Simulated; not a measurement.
# C (Fd-3m): G0W0 quasiparticle calculation, by script

How far does GW move the levels of C (Fd-3m)? The task is a G0W0 quasiparticle calculation, for C (Fd-3m).

Program: an electronic-structure code, driven from Python. Level of theory: G0W0 on DFT PBE, plane waves, PAW. These are calculated values, not measurements.

### Step 1. Starting point

The structure is cubic, space group Fd-3m (No. 227). The conventional cell has a = 3.567 Å, b = 3.567 Å, c = 3.567 Å, α = 90.00°, β = 90.00°, γ = 90.00°. Around C (site symmetry -43m) lie 4 C at 1.54 Å.

The script holds or builds the structure itself.

### Step 2. The script

File c_gw.py:

```python
"""Quasiparticle gap of C by G0W0."""

import dft as az

config = {
    "cutoff_ev": 380,
    "tolerance": 1e-08,
    "filling": "fixed",
}

system = (
    az.Lattice.fcc(3.56674)
    .space_group(227, origin_choice=1)
    .atom("C", (0.0, 0.0, 0.5))
    .primitive()
)

base = system.calculation()
base = base.kpoints(4)
base = base.basis(config["cutoff_ev"], xc_grid=3).functional(az.Functional.PBE)
base = base.scf(tolerance=config["tolerance"]).occupations(config["filling"])
base = base.gw(empty_bands=40, screening_cutoff=120, quasiparticle_bands=("v3", "c1"))
events = []
out = base.session().plan().execute(on_event=events.append, runs_dir="gw_run")
gw = next(e["data"] for e in events if e["event"] == "gw_qp")
top = gw["frontier_bands"]["highest_filled_band"]
for qp in gw["qp"]:
    if qp["ik"] == 0:
        print("band", qp["band"], "shift", round(qp["e_qp_ev"] - qp["eps_ks_ev"], 3), "eV, Z =", round(qp["z"], 3))
for key, label in (("eps_ks_ev", "Kohn-Sham"), ("e_qp_ev", "G0W0")):
    filled = max(qp[key] for qp in gw["qp"] if qp["band"] <= top)
    empty = min(qp[key] for qp in gw["qp"] if qp["band"] > top)
    print(f"{label} gap on the mesh: {empty - filled:.3f} eV")
print("static dielectric eigenvalues (RPA, this mesh):", [round(e, 3) for e in gw["screening"][0]["eps_tensor_eigenvalues"]])
```

### Step 3. Launch

Command:

```bash
> python c_gw.py
```

Without the output at hand: what should come out? Wanted: free energy of the DFT start; gap on the mesh; quasiparticle gap.

**Answer**, as computed:

```
                    quantity                             value
free energy of the DFT start  -501.4612 eV (-250.7306 eV/atom)
       gap on the mesh (DFT)                           4.44 eV
           quasiparticle gap                          5.697 eV
```

In words: Measured gap of C: 5.5 eV (quoted in “Fermi level pinning by defects can explain the large reported carbon 1s binding energy variations in diamond”, 2019, arxiv:1902.02958). This calculation gives 5.70 eV (+3.6 %). 2 values of this kind are on record in papers (5.47 to 5.5 eV); this one was drawn at random among those near their median. That is the quasiparticle gap on this mesh. On the mesh the gap is 4.44 eV; the true edges may lie between its points. Caveats:
- The cutoff lies under the one recommended for these potentials.
- The k-point mesh is coarse, and energy and stress weren't tested for convergence.
- Mesh, empty bands and screening cutoff are small, so the quasiparticle gap isn't converged, and it is read on the mesh points alone.

**Sources of the measured values.**

From “Fermi level pinning by defects can explain the large reported carbon 1s binding energy variations in diamond”, 2019, arxiv:1902.02958, for a bulk crystal of C: band gap 5.5 eV.

Run times: of two timed runs behind this (inputs of 2 atoms), the shorter took 0.7 s of wall time and the longer 1.1 s, on one thread of Intel Xeon 6975P-C (Granite Rapids). The hosts were shared with other jobs. The program was a development build.
